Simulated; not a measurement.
# GeH₂+ (doublet): wB97M-V, B2PLYP over a scan of the distance Ge1–H2, aug-cc-pVDZ

Aim: run GeH₂+ (doublet) with these functionals over a scan of the distance Ge1–H2, and hold them against the top wave-function level at the same points.

Program: an electronic-structure code, Gaussian basis. Level of theory: aug-cc-pVDZ, all electrons in the functionals, frozen cores in the correlation of double hybrids and RPA. These are calculated values, not measurements.

Plan: wB97M-V, B2PLYP, at 1.264 Å; 1.363 Å; 1.552 Å; 1.681 Å; 1.861 Å; 2.113 Å; 2.454 Å; 2.877 Å; 3.351 Å; 4.141 Å; 5.405 Å.

20 further runs of the same task are left out: 2 for a known fault of the program, 15 that didn't finish, 3 set aside as unsound or not needed.

## (1) The system

The geometry derives from a PBE0/def2-TZVP stationary point (not a proven minimum). One bond is set to the value named and the two fragments are kept rigid. No spin-orbit coupling is included. The filled d shell of Ge may be among the frozen orbitals whatever the setting's name suggests; the logs give the count.

3 atoms, charge 1, spin multiplicity 2.

Atoms are counted from 1 here; the program's logs count them from 0.

Bond lengths: Ge1–H2 1.552 Å, Ge1–H3 1.552 Å. Angles: H2–Ge1–H3 120.9°.

No dispersion term is added; wB97M-V holds VV10 nonlocal correlation.

The geometry shown and the zero of energy belong to the point 1.552 Å. The yardstick, FCI, and other wave-function levels (R restricted, U unrestricted, valence and pair active spaces) come from earlier runs.

## (2) wB97M-V, 1.264 Å

in.yaml

```yaml
crystal:
  periodic: [false, false, false]
  atoms:
    - {symbol: Ge, position_ang: [0.000000, -0.018745, -0.003378]}
    - {symbol: H, position_ang: [0.000000, 0.604545, -1.103017]}
    - {symbol: H, position_ang: [0.000000, 0.746375, 1.346484]}
basis:
  gaussian: {orbitals: aug-cc-pVDZ}
total_charge: 1
magnetization: {spin_polarized: true, initial_magnetization: 1}
hamiltonian: {xc: {name: wB97M-V}}
output: {orbitals: {seedname: orbitals}}
```

Launch:

```bash
dft run in.yaml --threads 1 --pin off --events-out ev --progress --plain --max-ram 2393MiB
```

The log of the run, shortened:

```text
Functional definition: wB97M-V
  name "wB97M-V"
  cite "Mardirossian & Head-Gordon, J. Chem. Phys. 144, 214110 (2016) doi:10.1063/1.4952647"
  cite "Becke, J. Chem. Phys. 107, 8554 (1997) doi:10.1063/1.475007"
  cite "Vydrov & Van Voorhis, J. Chem. Phys. 133, 244103 (2010) doi:10.1063/1.3521275"
  # Of w^i u^j: cxij and so on, Table III.
[...]
  gx(w, u) = 1 - cx + cx01*u + cx10*w
  gss(w, u) = css00 + css04*u^4 + css10*w + css20*w^2 + css43*w^4*u^3
  gos(w, u) = cos00 + cos10*w + (cos20 + cos21*u)*w^2 + (cos60 + cos61*u)*w^6
[...]
      + integral(e_c_pw_mod_opposite_spin*gos(b97_w_opposite, b97_u_opposite)) + vv10(b, c)
576 factors; integrals over basis functions are off by at most 7.2e-4 eV
210 factors; integrals over basis functions are off by at most 3.5e-5 eV
[...]
mean field -56534.98995004 eV, -2077.6225598715 hartree, gradient 4.0e-5 eV, S^2 0.751337; 0 other end points of the search recorded, 0 dependent functions left out
reference -56534.98998009 eV, -2077.6225609759 hartree; 17, 16 occupied and 37, 38 virtual orbitals, 576 factors
Total energy: -56534.98998009 eV, -2077.6225609759 hartree
```

Wall time 13 s (1 thread of AMD EPYC, shared host).

From the report: ⟨S²⟩ of the determinant 0.751 (pure doublet: 0.75).

## (3) wB97M-V, 1.363 Å

in.yaml

```yaml
crystal:
  periodic: [false, false, false]
  atoms:
    - {symbol: Ge, position_ang: [0.000000, -0.019404, -0.002215]}
    - {symbol: H, position_ang: [0.000000, 0.652704, -1.187981]}
    - {symbol: H, position_ang: [0.000000, 0.745716, 1.347647]}
basis:
  gaussian: {orbitals: aug-cc-pVDZ}
total_charge: 1
magnetization: {spin_polarized: true, initial_magnetization: 1}
hamiltonian: {xc: {name: wB97M-V}}
output: {orbitals: {seedname: orbitals}}
```

Same command.

The log of the run, shortened:

```text
Functional definition: wB97M-V
  name "wB97M-V"
  cite "Mardirossian & Head-Gordon, J. Chem. Phys. 144, 214110 (2016) doi:10.1063/1.4952647"
  cite "Becke, J. Chem. Phys. 107, 8554 (1997) doi:10.1063/1.475007"
  cite "Vydrov & Van Voorhis, J. Chem. Phys. 133, 244103 (2010) doi:10.1063/1.3521275"
  # Of w^i u^j: cxij and so on, Table III.
[...]
  gx(w, u) = 1 - cx + cx01*u + cx10*w
  gss(w, u) = css00 + css04*u^4 + css10*w + css20*w^2 + css43*w^4*u^3
  gos(w, u) = cos00 + cos10*w + (cos20 + cos21*u)*w^2 + (cos60 + cos61*u)*w^6
[...]
      + integral(e_c_pw_mod_opposite_spin*gos(b97_w_opposite, b97_u_opposite)) + vv10(b, c)
576 factors; integrals over basis functions are off by at most 7.5e-4 eV
210 factors; integrals over basis functions are off by at most 3.5e-5 eV
[...]
mean field -56535.64005162 eV, -2077.6464506640 hartree, gradient 4.5e-5 eV, S^2 0.751483; 0 other end points of the search recorded, 0 dependent functions left out
reference -56535.64007976 eV, -2077.6464516980 hartree; 17, 16 occupied and 37, 38 virtual orbitals, 576 factors
Total energy: -56535.64007976 eV, -2077.6464516980 hartree
```

Wall time 14 s (1 thread of AMD EPYC, shared host).

From the report: ⟨S²⟩ of the determinant 0.751 (pure doublet: 0.75).

## (4) wB97M-V, 1.552 Å

in.yaml

```yaml
crystal:
  periodic: [false, false, false]
  atoms:
    - {symbol: Ge, position_ang: [0.000000, -0.020660, 0.000000]}
    - {symbol: H, position_ang: [0.000000, 0.744460, -1.349862]}
    - {symbol: H, position_ang: [0.000000, 0.744460, 1.349862]}
basis:
  gaussian: {orbitals: aug-cc-pVDZ}
total_charge: 1
magnetization: {spin_polarized: true, initial_magnetization: 1}
hamiltonian: {xc: {name: wB97M-V}}
output: {orbitals: {seedname: orbitals}}
```

Launched as before.

The log of the run, shortened:

```text
Functional definition: wB97M-V
  name "wB97M-V"
  cite "Mardirossian & Head-Gordon, J. Chem. Phys. 144, 214110 (2016) doi:10.1063/1.4952647"
  cite "Becke, J. Chem. Phys. 107, 8554 (1997) doi:10.1063/1.475007"
  cite "Vydrov & Van Voorhis, J. Chem. Phys. 133, 244103 (2010) doi:10.1063/1.3521275"
  # Of w^i u^j: cxij and so on, Table III.
[...]
  gx(w, u) = 1 - cx + cx01*u + cx10*w
  gss(w, u) = css00 + css04*u^4 + css10*w + css20*w^2 + css43*w^4*u^3
  gos(w, u) = cos00 + cos10*w + (cos20 + cos21*u)*w^2 + (cos60 + cos61*u)*w^6
[...]
      + integral(e_c_pw_mod_opposite_spin*gos(b97_w_opposite, b97_u_opposite)) + vv10(b, c)
576 factors; integrals over basis functions are off by at most 6.7e-4 eV
210 factors; integrals over basis functions are off by at most 3.9e-5 eV
[...]
mean field -56536.00944821 eV, -2077.6600257381 hartree, gradient 5.3e-5 eV, S^2 0.752025; 0 other end points of the search recorded, 0 dependent functions left out
reference -56536.00947404 eV, -2077.6600266874 hartree; 17, 16 occupied and 37, 38 virtual orbitals, 576 factors
Total energy: -56536.00947404 eV, -2077.6600266874 hartree
```

Wall time 14 s (1 thread of AMD EPYC, shared host).

From the report: ⟨S²⟩ of the determinant 0.752 (pure doublet: 0.75).

## (5) wB97M-V, 1.681 Å

in.yaml

```yaml
crystal:
  periodic: [false, false, false]
  atoms:
    - {symbol: Ge, position_ang: [0.000000, -0.021521, 0.001520]}
    - {symbol: H, position_ang: [0.000000, 0.807395, -1.460896]}
    - {symbol: H, position_ang: [0.000000, 0.743599, 1.351382]}
basis:
  gaussian: {orbitals: aug-cc-pVDZ}
total_charge: 1
magnetization: {spin_polarized: true, initial_magnetization: 1}
hamiltonian: {xc: {name: wB97M-V}}
output: {forces: true, orbitals: {seedname: orbitals}}
```

Same command.

The log of the run, shortened:

```text
Functional definition: wB97M-V
  name "wB97M-V"
  cite "Mardirossian & Head-Gordon, J. Chem. Phys. 144, 214110 (2016) doi:10.1063/1.4952647"
  cite "Becke, J. Chem. Phys. 107, 8554 (1997) doi:10.1063/1.475007"
  cite "Vydrov & Van Voorhis, J. Chem. Phys. 133, 244103 (2010) doi:10.1063/1.3521275"
  # Of w^i u^j: cxij and so on, Table III.
[...]
  gx(w, u) = 1 - cx + cx01*u + cx10*w
  gss(w, u) = css00 + css04*u^4 + css10*w + css20*w^2 + css43*w^4*u^3
  gos(w, u) = cos00 + cos10*w + (cos20 + cos21*u)*w^2 + (cos60 + cos61*u)*w^6
[...]
      + integral(e_c_pw_mod_opposite_spin*gos(b97_w_opposite, b97_u_opposite)) + vv10(b, c)
576 factors; integrals over basis functions are off by at most 7.5e-4 eV
210 factors; integrals over basis functions are off by at most 3.3e-5 eV
[...]
mean field -56535.89736293 eV, -2077.6559066802 hartree, gradient 3.2e-5 eV, S^2 0.753092; 0 other end points of the search recorded, 0 dependent functions left out
[...]
reference -56535.89738965 eV, -2077.6559076620 hartree; 17, 16 occupied and 37, 38 virtual orbitals, 576 factors
Total energy: -56535.89738965 eV, -2077.6559076620 hartree
Atom 0 at     0.000000    -0.021521     0.001520 Å, force     0.000000     0.677759    -1.377609 eV/Å
Atom 1 at     0.000000     0.807395    -1.460896 Å, force     0.000000    -0.730945     1.358912 eV/Å
Atom 2 at     0.000000     0.743599     1.351382 Å, force    -0.000000     0.053185     0.018697 eV/Å
Dipole moment:     0.000000     0.074059    -0.002320 e Å
```

Wall time 15 s (1 thread of AMD EPYC, shared host).

From the report: ⟨S²⟩ of the determinant 0.753 (pure doublet: 0.75).

From 1.552 Å: +2.6 kcal/mol.

## (6) wB97M-V, 1.861 Å

in.yaml

```yaml
crystal:
  periodic: [false, false, false]
  atoms:
    - {symbol: Ge, position_ang: [0.000000, -0.022720, 0.003634]}
    - {symbol: H, position_ang: [0.000000, 0.894957, -1.615376]}
    - {symbol: H, position_ang: [0.000000, 0.742400, 1.353496]}
basis:
  gaussian: {orbitals: aug-cc-pVDZ}
total_charge: 1
magnetization: {spin_polarized: true, initial_magnetization: 1}
hamiltonian: {xc: {name: wB97M-V}}
output: {forces: true, orbitals: {seedname: orbitals}}
```

The command is unchanged.

The log of the run, shortened:

```text
Functional definition: wB97M-V
  name "wB97M-V"
  cite "Mardirossian & Head-Gordon, J. Chem. Phys. 144, 214110 (2016) doi:10.1063/1.4952647"
  cite "Becke, J. Chem. Phys. 107, 8554 (1997) doi:10.1063/1.475007"
  cite "Vydrov & Van Voorhis, J. Chem. Phys. 133, 244103 (2010) doi:10.1063/1.3521275"
  # Of w^i u^j: cxij and so on, Table III.
[...]
  gx(w, u) = 1 - cx + cx01*u + cx10*w
  gss(w, u) = css00 + css04*u^4 + css10*w + css20*w^2 + css43*w^4*u^3
  gos(w, u) = cos00 + cos10*w + (cos20 + cos21*u)*w^2 + (cos60 + cos61*u)*w^6
[...]
      + integral(e_c_pw_mod_opposite_spin*gos(b97_w_opposite, b97_u_opposite)) + vv10(b, c)
576 factors; integrals over basis functions are off by at most 8.2e-4 eV
210 factors; integrals over basis functions are off by at most 3.4e-5 eV
[...]
mean field -56535.52551979 eV, -2077.6422416967 hartree, gradient 2.5e-5 eV, S^2 0.758188; 0 other end points of the search recorded, 0 dependent functions left out
[...]
reference -56535.52554915 eV, -2077.6422427757 hartree; 17, 16 occupied and 37, 38 virtual orbitals, 576 factors
Total energy: -56535.52554915 eV, -2077.6422427757 hartree
Atom 0 at     0.000000    -0.022720     0.003634 Å, force     0.000000     1.006033    -2.202751 eV/Å
Atom 1 at     0.000000     0.894957    -1.615376 Å, force    -0.000000    -1.133576     2.111098 eV/Å
Atom 2 at     0.000000     0.742400     1.353496 Å, force    -0.000000     0.127544     0.091654 eV/Å
Dipole moment:     0.000000     0.082401    -0.017351 e Å
```

It took 16 s on 1 thread of AMD EPYC, shared host.

From the report: ⟨S²⟩ of the determinant 0.758 (pure doublet: 0.75).

From 1.552 Å: +11.2 kcal/mol.

## (7) wB97M-V, 2.113 Å

in.yaml

```yaml
crystal:
  periodic: [false, false, false]
  atoms:
    - {symbol: Ge, position_ang: [0.000000, -0.024397, 0.006594]}
    - {symbol: H, position_ang: [0.000000, 1.017542, -1.831647]}
    - {symbol: H, position_ang: [0.000000, 0.740723, 1.356456]}
basis:
  gaussian: {orbitals: aug-cc-pVDZ}
total_charge: 1
magnetization: {spin_polarized: true, initial_magnetization: 1}
hamiltonian: {xc: {name: wB97M-V}}
output: {orbitals: {seedname: orbitals}}
```

Launched as before.

The log of the run, shortened:

```text
Functional definition: wB97M-V
  name "wB97M-V"
  cite "Mardirossian & Head-Gordon, J. Chem. Phys. 144, 214110 (2016) doi:10.1063/1.4952647"
  cite "Becke, J. Chem. Phys. 107, 8554 (1997) doi:10.1063/1.475007"
  cite "Vydrov & Van Voorhis, J. Chem. Phys. 133, 244103 (2010) doi:10.1063/1.3521275"
  # Of w^i u^j: cxij and so on, Table III.
[...]
  gx(w, u) = 1 - cx + cx01*u + cx10*w
  gss(w, u) = css00 + css04*u^4 + css10*w + css20*w^2 + css43*w^4*u^3
  gos(w, u) = cos00 + cos10*w + (cos20 + cos21*u)*w^2 + (cos60 + cos61*u)*w^6
[...]
      + integral(e_c_pw_mod_opposite_spin*gos(b97_w_opposite, b97_u_opposite)) + vv10(b, c)
576 factors; integrals over basis functions are off by at most 7.7e-4 eV
210 factors; integrals over basis functions are off by at most 4.0e-5 eV
[...]
mean field -56534.93440391 eV, -2077.6205185887 hartree, gradient 4.4e-5 eV, S^2 0.784604; 0 other end points of the search recorded, 0 dependent functions left out
reference -56534.93443765 eV, -2077.6205198286 hartree; 17, 16 occupied and 37, 38 virtual orbitals, 576 factors
Total energy: -56534.93443765 eV, -2077.6205198286 hartree
```

It took 15 s on 1 thread of AMD EPYC, shared host.

From the report: ⟨S²⟩ of the determinant 0.785 (pure doublet: 0.75).

From 1.552 Å: +24.8 kcal/mol.

## (8) wB97M-V, 2.454 Å

in.yaml

```yaml
crystal:
  periodic: [false, false, false]
  atoms:
    - {symbol: Ge, position_ang: [0.000000, -0.026668, 0.010599]}
    - {symbol: H, position_ang: [0.000000, 1.183423, -2.124301]}
    - {symbol: H, position_ang: [0.000000, 0.738452, 1.360461]}
basis:
  gaussian: {orbitals: aug-cc-pVDZ}
total_charge: 1
magnetization: {spin_polarized: true, initial_magnetization: 1}
hamiltonian: {xc: {name: wB97M-V}}
output: {orbitals: {seedname: orbitals}}
```

Same command.

The log of the run, shortened:

```text
Functional definition: wB97M-V
  name "wB97M-V"
  cite "Mardirossian & Head-Gordon, J. Chem. Phys. 144, 214110 (2016) doi:10.1063/1.4952647"
  cite "Becke, J. Chem. Phys. 107, 8554 (1997) doi:10.1063/1.475007"
  cite "Vydrov & Van Voorhis, J. Chem. Phys. 133, 244103 (2010) doi:10.1063/1.3521275"
  # Of w^i u^j: cxij and so on, Table III.
[...]
  gx(w, u) = 1 - cx + cx01*u + cx10*w
  gss(w, u) = css00 + css04*u^4 + css10*w + css20*w^2 + css43*w^4*u^3
  gos(w, u) = cos00 + cos10*w + (cos20 + cos21*u)*w^2 + (cos60 + cos61*u)*w^6
[...]
      + integral(e_c_pw_mod_opposite_spin*gos(b97_w_opposite, b97_u_opposite)) + vv10(b, c)
576 factors; integrals over basis functions are off by at most 8.0e-4 eV
210 factors; integrals over basis functions are off by at most 6.9e-5 eV
[...]
mean field -56534.46058973 eV, -2077.6031062390 hartree, gradient 3.7e-5 eV, S^2 0.797668; 0 other end points of the search recorded, 0 dependent functions left out
reference -56534.46063029 eV, -2077.6031077295 hartree; 17, 16 occupied and 37, 38 virtual orbitals, 576 factors
Total energy: -56534.46063029 eV, -2077.6031077295 hartree
```

It took 17 s on 1 thread of AMD EPYC, shared host.

From the report: ⟨S²⟩ of the determinant 0.798 (pure doublet: 0.75).

From 1.552 Å: +35.7 kcal/mol.

## (9) wB97M-V, 2.877 Å

in.yaml

```yaml
crystal:
  periodic: [false, false, false]
  atoms:
    - {symbol: Ge, position_ang: [0.000000, -0.029484, 0.015567]}
    - {symbol: H, position_ang: [0.000000, 1.389192, -2.487329]}
    - {symbol: H, position_ang: [0.000000, 0.735636, 1.365429]}
basis:
  gaussian: {orbitals: aug-cc-pVDZ}
total_charge: 1
magnetization: {spin_polarized: true, initial_magnetization: 1}
hamiltonian: {xc: {name: wB97M-V}}
output: {forces: true, orbitals: {seedname: orbitals}}
```

The command is unchanged.

The log of the run, shortened:

```text
Functional definition: wB97M-V
  name "wB97M-V"
  cite "Mardirossian & Head-Gordon, J. Chem. Phys. 144, 214110 (2016) doi:10.1063/1.4952647"
  cite "Becke, J. Chem. Phys. 107, 8554 (1997) doi:10.1063/1.475007"
  cite "Vydrov & Van Voorhis, J. Chem. Phys. 133, 244103 (2010) doi:10.1063/1.3521275"
  # Of w^i u^j: cxij and so on, Table III.
[...]
  gx(w, u) = 1 - cx + cx01*u + cx10*w
  gss(w, u) = css00 + css04*u^4 + css10*w + css20*w^2 + css43*w^4*u^3
  gos(w, u) = cos00 + cos10*w + (cos20 + cos21*u)*w^2 + (cos60 + cos61*u)*w^6
[...]
      + integral(e_c_pw_mod_opposite_spin*gos(b97_w_opposite, b97_u_opposite)) + vv10(b, c)
576 factors; integrals over basis functions are off by at most 8.1e-4 eV
210 factors; integrals over basis functions are off by at most 1.3e-4 eV
[...]
mean field -56534.27163717 eV, -2077.5961623603 hartree, gradient 3.0e-5 eV, S^2 0.764407; 1 other end points of the search recorded, 0 dependent functions left out
[...]
reference -56534.27168678 eV, -2077.5961641836 hartree; 17, 16 occupied and 37, 38 virtual orbitals, 576 factors
Total energy: -56534.27168678 eV, -2077.5961641836 hartree
Atom 0 at     0.000000    -0.029484     0.015567 Å, force    -0.000000    -0.313012    -0.649595 eV/Å
Atom 1 at     0.000000     1.389192    -2.487329 Å, force     0.000000    -0.059171     0.234814 eV/Å
Atom 2 at     0.000000     0.735636     1.365429 Å, force     0.000000     0.372183     0.414781 eV/Å
Dipole moment:     0.000000     0.102704    -0.058626 e Å
```

Run time: 37 s. Hardware: 1 thread of AMD EPYC, shared host.

From the report: ⟨S²⟩ of the determinant 0.764 (pure doublet: 0.75).

From 1.552 Å: +40.1 kcal/mol.

## (10) wB97M-V, 3.351 Å

in.yaml

```yaml
crystal:
  periodic: [false, false, false]
  atoms:
    - {symbol: Ge, position_ang: [0.000000, -0.032639, 0.021135]}
    - {symbol: H, position_ang: [0.000000, 1.619770, -2.894126]}
    - {symbol: H, position_ang: [0.000000, 0.732481, 1.370997]}
basis:
  gaussian: {orbitals: aug-cc-pVDZ}
total_charge: 1
magnetization: {spin_polarized: true, initial_magnetization: 1}
hamiltonian: {xc: {name: wB97M-V}}
output: {orbitals: {seedname: orbitals}}
```

Launched as before.

The log of the run, shortened:

```text
Functional definition: wB97M-V
  name "wB97M-V"
  cite "Mardirossian & Head-Gordon, J. Chem. Phys. 144, 214110 (2016) doi:10.1063/1.4952647"
  cite "Becke, J. Chem. Phys. 107, 8554 (1997) doi:10.1063/1.475007"
  cite "Vydrov & Van Voorhis, J. Chem. Phys. 133, 244103 (2010) doi:10.1063/1.3521275"
  # Of w^i u^j: cxij and so on, Table III.
[...]
  gx(w, u) = 1 - cx + cx01*u + cx10*w
  gss(w, u) = css00 + css04*u^4 + css10*w + css20*w^2 + css43*w^4*u^3
  gos(w, u) = cos00 + cos10*w + (cos20 + cos21*u)*w^2 + (cos60 + cos61*u)*w^6
[...]
      + integral(e_c_pw_mod_opposite_spin*gos(b97_w_opposite, b97_u_opposite)) + vv10(b, c)
576 factors; integrals over basis functions are off by at most 8.2e-4 eV
210 factors; integrals over basis functions are off by at most 1.8e-4 eV
[...]
mean field -56534.20533061 eV, -2077.5937256391 hartree, gradient 6.3e-5 eV, S^2 0.751912; 0 other end points of the search recorded, 0 dependent functions left out
reference -56534.20538813 eV, -2077.5937277529 hartree; 17, 16 occupied and 37, 38 virtual orbitals, 576 factors
Total energy: -56534.20538813 eV, -2077.5937277529 hartree
```

It took 14 s on 1 thread of AMD EPYC, shared host.

From the report: ⟨S²⟩ of the determinant 0.752 (pure doublet: 0.75).

From 1.552 Å: +41.6 kcal/mol.

## (11) wB97M-V, 4.141 Å

in.yaml

```yaml
crystal:
  periodic: [false, false, false]
  atoms:
    - {symbol: Ge, position_ang: [0.000000, -0.037899, 0.030414]}
    - {symbol: H, position_ang: [0.000000, 2.004067, -3.572121]}
    - {symbol: H, position_ang: [0.000000, 0.727221, 1.380276]}
basis:
  gaussian: {orbitals: aug-cc-pVDZ}
total_charge: 1
magnetization: {spin_polarized: true, initial_magnetization: 1}
hamiltonian: {xc: {name: wB97M-V}}
output: {forces: true, orbitals: {seedname: orbitals}}
```

Launched as before.

The log of the run, shortened:

```text
Functional definition: wB97M-V
  name "wB97M-V"
  cite "Mardirossian & Head-Gordon, J. Chem. Phys. 144, 214110 (2016) doi:10.1063/1.4952647"
  cite "Becke, J. Chem. Phys. 107, 8554 (1997) doi:10.1063/1.475007"
  cite "Vydrov & Van Voorhis, J. Chem. Phys. 133, 244103 (2010) doi:10.1063/1.3521275"
  # Of w^i u^j: cxij and so on, Table III.
[...]
  gx(w, u) = 1 - cx + cx01*u + cx10*w
  gss(w, u) = css00 + css04*u^4 + css10*w + css20*w^2 + css43*w^4*u^3
  gos(w, u) = cos00 + cos10*w + (cos20 + cos21*u)*w^2 + (cos60 + cos61*u)*w^6
[...]
      + integral(e_c_pw_mod_opposite_spin*gos(b97_w_opposite, b97_u_opposite)) + vv10(b, c)
576 factors; integrals over basis functions are off by at most 8.2e-4 eV
210 factors; integrals over basis functions are off by at most 2.2e-4 eV
[...]
mean field -56534.17065274 eV, -2077.5924512509 hartree, gradient 4.1e-5 eV, S^2 0.750045; 0 other end points of the search recorded, 0 dependent functions left out
[...]
reference -56534.17071663 eV, -2077.5924535987 hartree; 17, 16 occupied and 37, 38 virtual orbitals, 576 factors
Total energy: -56534.17071663 eV, -2077.5924535987 hartree
Atom 0 at     0.000000    -0.037899     0.030414 Å, force     0.000000    -0.273601    -0.491998 eV/Å
Atom 1 at     0.000000     2.004067    -3.572121 Å, force    -0.000000    -0.007776     0.024610 eV/Å
Atom 2 at     0.000000     0.727221     1.380276 Å, force     0.000000     0.281377     0.467388 eV/Å
Dipole moment:     0.000000     0.011255     0.120099 e Å
```

Wall time 15 s (1 thread of AMD EPYC, shared host).

From the report: ⟨S²⟩ of the determinant 0.750 (pure doublet: 0.75).

From 1.552 Å: +42.4 kcal/mol.

## (12) wB97M-V, 5.405 Å

in.yaml

```yaml
crystal:
  periodic: [false, false, false]
  atoms:
    - {symbol: Ge, position_ang: [0.000000, -0.046314, 0.045260]}
    - {symbol: H, position_ang: [0.000000, 2.618942, -4.656914]}
    - {symbol: H, position_ang: [0.000000, 0.718806, 1.395122]}
basis:
  gaussian: {orbitals: aug-cc-pVDZ}
total_charge: 1
magnetization: {spin_polarized: true, initial_magnetization: 1}
hamiltonian: {xc: {name: wB97M-V}}
output: {orbitals: {seedname: orbitals}}
```

The command is unchanged.

The log of the run, shortened:

```text
Functional definition: wB97M-V
  name "wB97M-V"
  cite "Mardirossian & Head-Gordon, J. Chem. Phys. 144, 214110 (2016) doi:10.1063/1.4952647"
  cite "Becke, J. Chem. Phys. 107, 8554 (1997) doi:10.1063/1.475007"
  cite "Vydrov & Van Voorhis, J. Chem. Phys. 133, 244103 (2010) doi:10.1063/1.3521275"
  # Of w^i u^j: cxij and so on, Table III.
[...]
  gx(w, u) = 1 - cx + cx01*u + cx10*w
  gss(w, u) = css00 + css04*u^4 + css10*w + css20*w^2 + css43*w^4*u^3
  gos(w, u) = cos00 + cos10*w + (cos20 + cos21*u)*w^2 + (cos60 + cos61*u)*w^6
[...]
      + integral(e_c_pw_mod_opposite_spin*gos(b97_w_opposite, b97_u_opposite)) + vv10(b, c)
576 factors; integrals over basis functions are off by at most 8.2e-4 eV
209 factors; integrals over basis functions are off by at most 2.7e-4 eV
[...]
mean field -56534.15269428 eV, -2077.5917912899 hartree, gradient 3.2e-5 eV, S^2 0.750000; 0 other end points of the search recorded, 0 dependent functions left out
reference -56534.15276292 eV, -2077.5917938123 hartree; 17, 16 occupied and 37, 38 virtual orbitals, 576 factors
Total energy: -56534.15276292 eV, -2077.5917938123 hartree
```

It took 14 s on 1 thread of AMD EPYC, shared host.

From the report: ⟨S²⟩ of the determinant 0.750 (pure doublet: 0.75).

From 1.552 Å: +42.8 kcal/mol.

[end of part 1 of 2]
